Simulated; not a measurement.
# TiH (quartet): one geometry, many settings at distance Ti1–H2 = 5.850 Å

Aim: run TiH (quartet) at one geometry under a spread of methods and options, and see what each costs and gives.

Program: an electronic-structure code, Gaussian basis. Level of theory: the settings change from run to run. These are calculated values, not measurements.

47 further runs of the same task are left out: 33 for a known fault of the program, 12 that didn't finish, 2 set aside as unsound or not needed. Runs told in other sessions of the task aren't counted.

### Step 1. The geometry

The geometry derives from a PBE0/def2-TZVP stationary point (not a proven minimum). One bond is set to the value named and the two fragments are kept rigid.

2 atoms, charge 0, spin multiplicity 4.

Atoms are counted from 1 here; the program's logs count them from 0.

No contacts short enough for the rule that draws bonds.

Geometry (Å):

```xyz
2
charge 0, multiplicity 4
Ti    0.0000    0.0000    0.0000
H     0.0000    0.0000    5.8500
```

### Step 2. MP2 on UHF/def2-TZVP

Contents of in.yaml:

```yaml
crystal:
  periodic: [false, false, false]
  atoms:
    - {symbol: Ti, position_ang: [0.000000, 0.000000, 0.000000]}
    - {symbol: H, position_ang: [0.000000, 0.000000, 5.850000]}
basis:
  gaussian: {orbitals: def2-TZVP}
magnetization: {spin_polarized: true, initial_magnetization: 3}
correlation: {method: mp2, electrons: outside_noble_gas}
output: {forces: true}
```

Started as:

```sh
> dft run in.yaml --threads 1 --pin off --events-out ev --progress --plain --max-ram 2393MiB
```

Standard output (excerpt; [...] marks lines left out):

```text
Functional definition: HF
  name "HF"
  cite "Fock, Z. Phys. 61, 126 (1930) doi:10.1007/BF01340294"
  parent pbe
[...]
450 factors; integrals over basis functions are off by at most 6.0e-4 eV
[...]
mean field -23099.59403192 eV, -848.8944232059 hartree, gradient 1.1e-10 eV, S^2 3.757397; 17 other end points of the search recorded, 0 dependent functions left out
9 core orbitals not correlated: weight in the atoms' cores, before any rotation towards them, 1.000 or more for the frozen orbitals, at most 0.000 for the correlated occupied ones
reference -23099.59403192 eV, -848.8944232059 hartree; 4, 1 occupied and 38, 41 virtual orbitals, 450 factors
second order -0.93466008 eV of doubles, -0.00000000 eV of singles
[...]
Total energy: -23100.52869201 eV, -848.9287713305 hartree
Atom 0 at     0.000000     0.000000     0.000000 Å, force    -0.000000     0.000000     0.000215 eV/Å
Atom 1 at     0.000000     0.000000     5.850000 Å, force     0.000000     0.000000    -0.000215 eV/Å
Dipole moment:    -0.000000    -0.000000     0.000428 e Å
```

It took 11 s on 1 thread of Arm Neoverse V2, shared host.

From the report: ⟨S²⟩ of the determinant 3.757 (pure quartet: 3.75).

### Step 3. CCSDT(Q) on ROHF/6-31G*

Contents of in.yaml:

```yaml
crystal:
  periodic: [false, false, false]
  atoms:
    - {symbol: Ti, position_ang: [0.000000, 0.000000, 0.000000]}
    - {symbol: H, position_ang: [0.000000, 0.000000, 5.850000]}
basis:
  gaussian: {orbitals: "6-31G*"}
magnetization: {spin_polarized: false, initial_magnetization: 3}
correlation: {method: ccsdt_q, electrons: outside_noble_gas}
scf: {lower_state_search: full}
output: {forces: true}
```

Launched as before.

Standard output (excerpt; [...] marks lines left out):

```text
Functional definition: HF
  name "HF"
  cite "Fock, Z. Phys. 61, 126 (1930) doi:10.1007/BF01340294"
  parent pbe
[...]
624 factors; integrals over basis functions are off by at most 2.2e-7 eV
[...]
mean field -23097.76482708 eV, -848.8272011678 hartree, gradient 1.7e-10 eV, S^2 3.750000; 30 other end points of the search recorded, 0 dependent functions left out
[...]
determinant -23097.76482708 eV, -848.8272011678 hartree, with singles and doubles -23098.94290856 eV, -848.8704948639 hartree
determinant -23097.45375035 eV, -848.8157693088 hartree, with singles and doubles -23098.81212960 eV, -848.8656888257 hartree
determinant -23097.45373191 eV, -848.8157686313 hartree, with singles and doubles -23098.81213550 eV, -848.8656890423 hartree
determinant -23096.53085634 eV, -848.7818535795 hartree, with singles and doubles -23097.96663065 eV, -848.8346173122 hartree
[...]
determinant -23097.45373191 eV, -848.8157686313 hartree, with singles and doubles -23098.87075235 eV, -848.8678431721 hartree
9 core orbitals not correlated: weight in the atoms' cores, before any rotation towards them, 1.000 or more for the frozen orbitals, at most 0.000 for the correlated occupied ones
reference -23097.76482708 eV, -848.8272011678 hartree; 4, 1 occupied and 25, 28 virtual orbitals, 624 factors
second order -0.78805978 eV of doubles, -0.00665176 eV of singles
cycle   1  -1.02308707 eV  change   -2.3e-1 eV  update   7.3e-2
[...]
cycle  27  -1.20674726 eV  change  -6.2e-13 eV  update  6.0e-10
perturbative correction -0.00037245 eV, -0.0000136874 hartree
[...]
Total energy: -23098.97194679 eV, -848.8715619990 hartree
Atom 0 at     0.000000     0.000000     0.000000 Å, force    -0.000000    -0.000000     0.001582 eV/Å
Atom 1 at     0.000000     0.000000     5.850000 Å, force    -0.000000     0.000000    -0.001582 eV/Å
Dipole moment:     0.000000     0.000000     0.002847 e Å
```

It took 36 s on 1 thread of Arm Neoverse V2, shared host; peak memory 0.25 GiB.

From the report: correlation -1.2071 eV; T1 0.017; largest double amplitude 0.12.

### Step 4. CCSDT(Q)/cc-pVDZ

Contents of in.yaml:

```yaml
crystal:
  periodic: [false, false, false]
  atoms:
    - {symbol: Ti, position_ang: [0.000000, 0.000000, 0.000000]}
    - {symbol: H, position_ang: [0.000000, 0.000000, 5.850000]}
basis:
  gaussian: {orbitals: cc-pVDZ}
magnetization: {spin_polarized: false, initial_magnetization: 3}
hamiltonian: {xc: {name: PBE0}}
correlation: {method: ccsdt_q, electrons: outside_noble_gas}
```

Launched as before.

Standard output (excerpt; [...] marks lines left out):

```text
Functional definition: PBE0
  name "PBE0"
  cite "Adamo & Barone, J. Chem. Phys. 110, 6158 (1999) doi:10.1063/1.478522"
  cite "Perdew, Burke & Ernzerhof, Phys. Rev. Lett. 77, 3865 (1996) doi:10.1103/PhysRevLett.77.3865"
  parent pbe
[...]
844 factors; integrals over basis functions are off by at most 8.3e-8 eV
[...]
mean field -23120.30079166 eV, -849.6553825909 hartree, gradient 2.2e-10 eV, S^2 3.750000; 8 other end points of the search recorded, 0 dependent functions left out
[...]
9 core orbitals not correlated: weight in the atoms' cores, before any rotation towards them, 1.000 or more for the frozen orbitals, at most 0.000 for the correlated occupied ones
reference -23099.77673112 eV, -848.9011372777 hartree; 4, 1 occupied and 35, 38 virtual orbitals, 844 factors
second order -1.02083791 eV of doubles, -0.05887742 eV of singles
cycle   1  -1.29020048 eV  change   -2.1e-1 eV  update   6.4e-2
[...]
cycle  34  -1.46947923 eV  change   -4.9e-8 eV  update   5.5e-7
perturbative correction -0.00094446 eV, -0.0000347082 hartree
Total energy: -23101.24715481 eV, -848.9551743516 hartree
```

It took 76 s on 1 thread of Arm Neoverse V2, shared host.

From the report: correlation -1.4704 eV; T1 0.017; largest double amplitude 0.10. The orbitals are Kohn-Sham ones, so correlation energy and T1 don't compare with those on Hartree-Fock orbitals.

### Step 5. HF (ROHF)/STO-3G

Contents of in.yaml:

```yaml
crystal:
  periodic: [false, false, false]
  atoms:
    - {symbol: Ti, position_ang: [0.000000, 0.000000, 0.000000]}
    - {symbol: H, position_ang: [0.000000, 0.000000, 5.850000]}
basis:
  gaussian: {orbitals: STO-3G}
magnetization: {spin_polarized: false, initial_magnetization: 3}
hamiltonian: {xc: hf}
output: {forces: true, orbitals: {seedname: orbitals}}
```

The command is unchanged.

Standard output (excerpt; [...] marks lines left out):

```text
Functional definition: HF
  name "HF"
  cite "Fock, Z. Phys. 61, 126 (1930) doi:10.1007/BF01340294"
  parent pbe
[...]
244 factors; integrals over basis functions are off by at most 1.6e-4 eV
[...]
mean field -22858.36264869 eV, -840.0293333847 hartree, gradient 9.7e-10 eV, S^2 3.750000; 6 other end points of the search recorded, 0 dependent functions left out
[...]
reference -22858.36264869 eV, -840.0293333847 hartree; 13, 10 occupied and 6, 9 virtual orbitals, 244 factors
Total energy: -22858.36264869 eV, -840.0293333847 hartree
Atom 0 at     0.000000     0.000000     0.000000 Å, force    -0.000000     0.000000     0.000009 eV/Å
Atom 1 at     0.000000     0.000000     5.850000 Å, force     0.000000    -0.000000    -0.000009 eV/Å
Dipole moment:     0.000000    -0.000000    -0.000000 e Å
```

It took 0.36 s on 1 thread of Arm Neoverse V2, shared host.

### Step 6. BCCD(T) on UHF/def2-TZVP

Contents of in.yaml:

```yaml
crystal:
  periodic: [false, false, false]
  atoms:
    - {symbol: Ti, position_ang: [0.000000, 0.000000, 0.000000]}
    - {symbol: H, position_ang: [0.000000, 0.000000, 5.850000]}
basis:
  gaussian: {orbitals: def2-TZVP, point_charges: [{charge: -1.00, position_ang: [4.373, -0.827, -0.903]}]}
magnetization: {spin_polarized: true, initial_magnetization: 3}
correlation: {method: bccd_t, electrons: outside_noble_gas}
accuracy: high
output: {forces: true}
```

The command is unchanged.

Standard output (excerpt; [...] marks lines left out):

```text
Functional definition: HF
  name "HF"
  cite "Fock, Z. Phys. 61, 126 (1930) doi:10.1007/BF01340294"
  parent pbe
[...]
757 factors; integrals over basis functions are off by at most 4.2e-9 eV
[...]
mean field -23099.79557794 eV, -848.9018298854 hartree, gradient 2.5e-8 eV, S^2 3.757920; 54 other end points of the search recorded, 0 dependent functions left out
determinant -23099.79557794 eV, -848.9018298854 hartree, with singles and doubles -23101.07973510 eV, -848.9490217907 hartree
determinant -23099.79388288 eV, -848.9017675934 hartree, with singles and doubles -23101.07703891 eV, -848.9489227076 hartree
determinant -23099.79386616 eV, -848.9017669787 hartree, with singles and doubles -23101.07699260 eV, -848.9489210055 hartree
determinant -23099.79384403 eV, -848.9017661656 hartree, with singles and doubles -23101.07695395 eV, -848.9489195853 hartree
[...]
determinant -23099.47827260 eV, -848.8901691294 hartree, with singles and doubles -23100.95776722 eV, -848.9445395539 hartree
9 core orbitals not correlated: weight in the atoms' cores, before any rotation towards them, 1.000 or more for the frozen orbitals, at most 0.000 for the correlated occupied ones
reference -23099.79557794 eV, -848.9018298854 hartree; 4, 1 occupied and 38, 41 virtual orbitals, 757 factors
second order -0.92451784 eV of doubles, -0.00000000 eV of singles
cycle   1  -1.28370080 eV  change   -4.0e-4 eV  update   2.1e-3
[...]
cycle  58  -1.28261042 eV  change   9.0e-12 eV  update  5.5e-10
perturbative correction -0.03561818 eV, -0.0013089441 hartree
[...]
Total energy: -23101.11380653 eV, -848.9502738928 hartree
Atom 0 at     0.000000     0.000000     0.000000 Å, force     0.177399    -0.033549    -0.035771 eV/Å
Atom 1 at     0.000000     0.000000     5.850000 Å, force    -0.000023     0.000004    -0.000826 eV/Å
Dipole moment:     0.409921    -0.077522    -0.087865 e Å
```

Run time: 71 s. Hardware: 1 thread of Arm Neoverse V2, shared host; peak memory 0.28 GiB.

From the report: ⟨S²⟩ of the determinant 3.758 (pure quartet: 3.75); correlation -1.3182 eV; largest double amplitude 0.12.

### Step 7. BCCD on ROHF/def2-SVPD

Contents of in.yaml:

```yaml
crystal:
  periodic: [false, false, false]
  atoms:
    - {symbol: Ti, position_ang: [0.000000, 0.000000, 0.000000]}
    - {symbol: H, position_ang: [0.000000, 0.000000, 5.850000]}
basis:
  gaussian: {orbitals: def2-SVPD}
magnetization: {spin_polarized: false, initial_magnetization: 3}
correlation: {method: bccd, electrons: outside_noble_gas}
accuracy: high
```

The command is unchanged.

Standard output (excerpt; [...] marks lines left out):

```text
Functional definition: HF
  name "HF"
  cite "Fock, Z. Phys. 61, 126 (1930) doi:10.1007/BF01340294"
  parent pbe
[...]
740 factors; integrals over basis functions are off by at most 6.8e-9 eV
[...]
mean field -23096.58032061 eV, -848.7836713581 hartree, gradient 4.5e-10 eV, S^2 3.750000; 26 other end points of the search recorded, 0 dependent functions left out
[...]
determinant -23096.58032061 eV, -848.7836713581 hartree, with singles and doubles -23097.75330508 eV, -848.8267777422 hartree
determinant -23096.58030085 eV, -848.7836706319 hartree, with singles and doubles -23097.75331538 eV, -848.8267781207 hartree
determinant -23096.27332226 eV, -848.7723893766 hartree, with singles and doubles -23097.62668571 eV, -848.8221245660 hartree
determinant -23096.27330477 eV, -848.7723887340 hartree, with singles and doubles -23097.62536898 eV, -848.8220761774 hartree
[...]
determinant -23096.58032061 eV, -848.7836713581 hartree, with singles and doubles -23097.75565606 eV, -848.8268641390 hartree
determinant -23096.58030085 eV, -848.7836706319 hartree, with singles and doubles -23097.75562570 eV, -848.8268630233 hartree
determinant -23096.27332226 eV, -848.7723893766 hartree, with singles and doubles -23097.68289818 eV, -848.8241903365 hartree
determinant -23096.27330477 eV, -848.7723887340 hartree, with singles and doubles -23097.68289094 eV, -848.8241900704 hartree
9 core orbitals not correlated: weight in the atoms' cores, before any rotation towards them, 1.000 or more for the frozen orbitals, at most 0.000 for the correlated occupied ones
reference -23096.58032061 eV, -848.7836713581 hartree; 4, 1 occupied and 29, 32 virtual orbitals, 740 factors
second order -0.79908795 eV of doubles, -0.00466142 eV of singles
cycle   1  -1.17587170 eV  change   -5.4e-4 eV  update   1.3e-3
[...]
cycle  73  -1.17514470 eV  change   2.7e-11 eV  update  5.7e-10
Total energy: -23097.75546531 eV, -848.8268571293 hartree
```

It took 11 s on 1 thread of Arm Neoverse V2, shared host.

From the report: correlation -1.1751 eV; largest double amplitude 0.12.

### Step 8. CCSD/def2-mTZVP

Contents of in.yaml:

```yaml
crystal:
  periodic: [false, false, false]
  atoms:
    - {symbol: Ti, position_ang: [0.000000, 0.000000, 0.000000]}
    - {symbol: H, position_ang: [0.000000, 0.000000, 5.850000]}
basis:
  gaussian: {orbitals: def2-mTZVP}
magnetization: {spin_polarized: false, initial_magnetization: 3}
hamiltonian: {xc: {name: PBE0}}
correlation: {method: ccsd, electrons: outside_noble_gas}
```

The command is unchanged.

Standard output (excerpt; [...] marks lines left out):

```text
Functional definition: PBE0
  name "PBE0"
  cite "Adamo & Barone, J. Chem. Phys. 110, 6158 (1999) doi:10.1063/1.478522"
  cite "Perdew, Burke & Ernzerhof, Phys. Rev. Lett. 77, 3865 (1996) doi:10.1103/PhysRevLett.77.3865"
  parent pbe
[...]
376 factors; integrals over basis functions are off by at most 9.9e-5 eV
[...]
mean field -23119.95054437 eV, -849.6425112401 hartree, gradient 2.7e-10 eV, S^2 3.750000; 7 other end points of the search recorded, 0 dependent functions left out
[...]
9 core orbitals not correlated: weight in the atoms' cores, before any rotation towards them, 1.000 or more for the frozen orbitals, at most 0.000 for the correlated occupied ones
reference -23099.31409954 eV, -848.8841358807 hartree; 4, 1 occupied and 23, 26 virtual orbitals, 376 factors
second order -0.79157518 eV of doubles, -0.07760176 eV of singles
cycle   1  -1.08699320 eV  change   -2.2e-1 eV  update   6.1e-2
[...]
cycle  12  -1.22158563 eV  change    3.1e-6 eV  update   3.1e-6
Total energy: -23100.53568517 eV, -848.9290283247 hartree
```

Wall time 34 s (1 thread of Arm Neoverse V2, shared host).

From the report: correlation -1.2216 eV; T1 0.019; largest double amplitude 0.14. The orbitals are Kohn-Sham ones, so correlation energy and T1 don't compare with those on Hartree-Fock orbitals.

### Step 9. The runs in one table

Where basis and cores are those of an earlier FCI/def2-TZVP run (-23100.8641 eV), and the records show the same count of frozen orbitals and kind of state, the miss against it is given; a blank cell means that this couldn't be shown.

```tsv
level	correlated	functions	energy (eV)	from FCI (meV)	time
MP2 on UHF/def2-TZVP	outside noble gas	51	-23100.5287	335.4	11 s
CCSDT(Q) on ROHF/6-31G*	outside noble gas	38	-23098.9719		36 s
CCSDT(Q)/cc-pVDZ (on PBE0 orbitals)	outside noble gas	48	-23101.2472		76 s
HF (ROHF)/STO-3G		19	-22858.3626		0.36 s
BCCD(T) on UHF/def2-TZVP (beside a point charge)	outside noble gas	51	-23101.1138		71 s
BCCD on ROHF/def2-SVPD	outside noble gas	42	-23097.7555		11 s
CCSD/def2-mTZVP (on PBE0 orbitals)	outside noble gas	36	-23100.5357		34 s
```

### Step 10. Outcome

```
quantity                                      value
    runs                                          7
quickest                   HF (ROHF)/STO-3G, 0.36 s
 slowest  CCSDT(Q)/cc-pVDZ (on PBE0 orbitals), 76 s
```

Total energies in different bases, with other cores or another treatment of relativity can't be set against each other. CCSDT(Q)/cc-pVDZ (on PBE0 orbitals) took 211 times as long as HF (ROHF)/STO-3G; the jobs differ in more than the method.
